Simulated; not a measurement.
Molecular dynamics of CaF$_{2}$

Input:

```yaml
crystal:
  lattice:
    - [5.36515, 0.0, 0.0]
    - [0.0, 5.36515, 0.0]
    - [0.0, 0.0, 5.36515]
  atoms:
    - { symbol: Ca, position: [-0.13877086, 0.13775739, 0.13012403] }
    - { symbol: F, position: [0.14237079, 0.34995859, 0.36487992] }
    - { symbol: F, position: [0.79262569, 0.97416377, 0.64598085] }
    - { symbol: Ca, position: [0.31921224, 0.55507729, 0.0542832] }
    - { symbol: F, position: [0.65132721, 0.82532053, 0.27836297] }
    - { symbol: F, position: [0.37930969, 0.21240148, 0.92449069] }
    - { symbol: Ca, position: [0.43518271, 0.14067748, 0.55945757] }
    - { symbol: F, position: [0.77029848, 0.57659738, 0.88908325] }
    - { symbol: F, position: [0.1696354, 0.89360527, 0.27644703] }
    - { symbol: Ca, position: [-0.09342317, 0.65133016, 0.55457562] }
    - { symbol: F, position: [0.37063847, 0.670977, 0.67532306] }
    - { symbol: F, position: [0.69262907, 0.33790329, 0.34592808] }
basis:
  ecutwfc: 420.0
kpoints:
  mp_grid: { grid: [2, 2, 2] }
hamiltonian:
  xc: pbesol
  pseudopotentials: { kind: paw, paw: { folder: soft_1 } }
scf:
  occupations: { method: fermi_dirac, width: 0.3 }
  lower_state_search: "off"
md:
  timestep: 1.5
  n_steps: 400
  ensemble: nvt_langevin
  temperature: 2800.0
  initial_velocities: maxwell_boltzmann
  seed: 51847
  friction: 0.02
  temperature_schedule:
    - { n_steps: 300, end_temperature: 300.0 }
    - { n_steps: 100, end_temperature: 300.0 }
```

Run as:

```bash
$ dft run input.yaml --threads 1 --pin off --max-ram 3072MiB --backend cpu --events-out ev --progress --plain --runs-dir out
```

It goes on from the last frame of an earlier run, with new velocities.

Output, in part (step lines):

```
md step     0: t =     0.00 fs  T =  2566.7 K (target 2800.0 K)  F+E_penalty+E_count = -13598.42421693 eV  E_kin = 3.981208 eV  (11 SCF iters)
md step     1: t =     1.50 fs  T =  2477.1 K (target 2795.8 K)  F+E_penalty+E_count = -13598.77891260 eV  E_kin = 3.842203 eV  (8 SCF iters)
md step     2: t =     3.00 fs  T =  2861.5 K (target 2787.5 K)  F+E_penalty+E_count = -13599.14009031 eV  E_kin = 4.438511 eV  (8 SCF iters)
md step     3: t =     4.50 fs  T =  3262.7 K (target 2779.2 K)  F+E_penalty+E_count = -13599.46262784 eV  E_kin = 5.060779 eV  (8 SCF iters)
md step     4: t =     6.00 fs  T =  3473.7 K (target 2770.8 K)  F+E_penalty+E_count = -13599.74057861 eV  E_kin = 5.388090 eV  (8 SCF iters)
md step     5: t =     7.50 fs  T =  3490.4 K (target 2762.5 K)  F+E_penalty+E_count = -13599.97637381 eV  E_kin = 5.414055 eV  (7 SCF iters)
md step     6: t =     9.00 fs  T =  3153.2 K (target 2754.2 K)  F+E_penalty+E_count = -13600.15696103 eV  E_kin = 4.890992 eV  (7 SCF iters)
md step     7: t =    10.50 fs  T =  3061.0 K (target 2745.8 K)  F+E_penalty+E_count = -13600.29626322 eV  E_kin = 4.748014 eV  (7 SCF iters)
[... lines left out ...]
md step   399: t =   598.50 fs  T =   314.4 K (target 300.0 K)  F+E_penalty+E_count = -13602.47573652 eV  E_kin = 0.487727 eV  (5 SCF iters)
md step   400: t =   600.00 fs  T =   300.0 K (target 300.0 K)  F+E_penalty+E_count = -13602.47720318 eV  E_kin = 0.465363 eV  (8 SCF iters)
```

The steps, from the saved trajectory:

```json
{"time (fs)": "0", "T (K)": "2567", "potential energy less start (eV)": "0.000"}
{"time (fs)": "19.5", "T (K)": "2636", "potential energy less start (eV)": "-1.916"}
{"time (fs)": "39", "T (K)": "2761", "potential energy less start (eV)": "-1.083"}
{"time (fs)": "58.5", "T (K)": "3183", "potential energy less start (eV)": "-1.767"}
{"time (fs)": "78", "T (K)": "2571", "potential energy less start (eV)": "-0.605"}
{"time (fs)": "97.5", "T (K)": "3006", "potential energy less start (eV)": "-1.671"}
{"time (fs)": "117", "T (K)": "2604", "potential energy less start (eV)": "-0.121"}
{"time (fs)": "136.5", "T (K)": "2281", "potential energy less start (eV)": "-2.563"}
{"time (fs)": "156", "T (K)": "1942", "potential energy less start (eV)": "-2.728"}
{"time (fs)": "175.5", "T (K)": "1474", "potential energy less start (eV)": "-1.111"}
{"time (fs)": "195", "T (K)": "1736", "potential energy less start (eV)": "-1.971"}
{"time (fs)": "214.5", "T (K)": "1861", "potential energy less start (eV)": "-1.887"}
{"time (fs)": "234", "T (K)": "2351", "potential energy less start (eV)": "-2.764"}
{"time (fs)": "253.5", "T (K)": "2238", "potential energy less start (eV)": "-1.541"}
{"time (fs)": "273", "T (K)": "1283", "potential energy less start (eV)": "-0.871"}
{"time (fs)": "292.5", "T (K)": "1338", "potential energy less start (eV)": "-1.929"}
{"time (fs)": "312", "T (K)": "1010", "potential energy less start (eV)": "-1.759"}
{"time (fs)": "331.5", "T (K)": "791", "potential energy less start (eV)": "-1.953"}
{"time (fs)": "351", "T (K)": "1333", "potential energy less start (eV)": "-2.404"}
{"time (fs)": "370.5", "T (K)": "731", "potential energy less start (eV)": "-2.100"}
{"time (fs)": "390", "T (K)": "856", "potential energy less start (eV)": "-2.704"}
{"time (fs)": "409.5", "T (K)": "755", "potential energy less start (eV)": "-3.207"}
{"time (fs)": "429", "T (K)": "612", "potential energy less start (eV)": "-3.211"}
{"time (fs)": "448.5", "T (K)": "544", "potential energy less start (eV)": "-3.359"}
{"time (fs)": "468", "T (K)": "664", "potential energy less start (eV)": "-3.917"}
{"time (fs)": "487.5", "T (K)": "478", "potential energy less start (eV)": "-4.067"}
{"time (fs)": "507", "T (K)": "340", "potential energy less start (eV)": "-3.941"}
{"time (fs)": "526.5", "T (K)": "377", "potential energy less start (eV)": "-4.034"}
{"time (fs)": "546", "T (K)": "362", "potential energy less start (eV)": "-3.908"}
{"time (fs)": "565.5", "T (K)": "478", "potential energy less start (eV)": "-3.874"}
{"time (fs)": "585", "T (K)": "348", "potential energy less start (eV)": "-4.042"}
```

All steps were run. The schedule's set-point averaged 509 K over the second half and the system 675 K, so it lags behind the ramp. A run of 0.6 ps of so small a system gives no equilibrium averages. Limits of this set-up: coarse k mesh, PAW files made for another functional.

Mean squared displacements from the first frame to the last, about the centre of mass: Ca 0.28 Å², F 2.50 Å².

Last frame:

```xyz
12
Lattice="5.3651 0.0000 0.0000 0.0000 5.3651 0.0000 0.0000 0.0000 5.3651" Properties=species:S:1:pos:R:3
Ca -1.332 0.402 0.260
F -0.168 2.006 1.280
F 3.589 6.613 3.732
Ca 1.422 3.441 0.288
F 2.582 4.627 2.016
F 0.684 -0.047 4.724
Ca 1.192 0.821 2.749
F 6.140 2.752 3.606
F -0.127 4.619 1.730
Ca -1.398 3.167 2.868
F 3.466 3.919 4.854
F 2.502 1.970 1.285
```

Time of the run: 23 min on 1 thread of Arm Neoverse V1, on a shared host, peak memory 0.42 GiB.
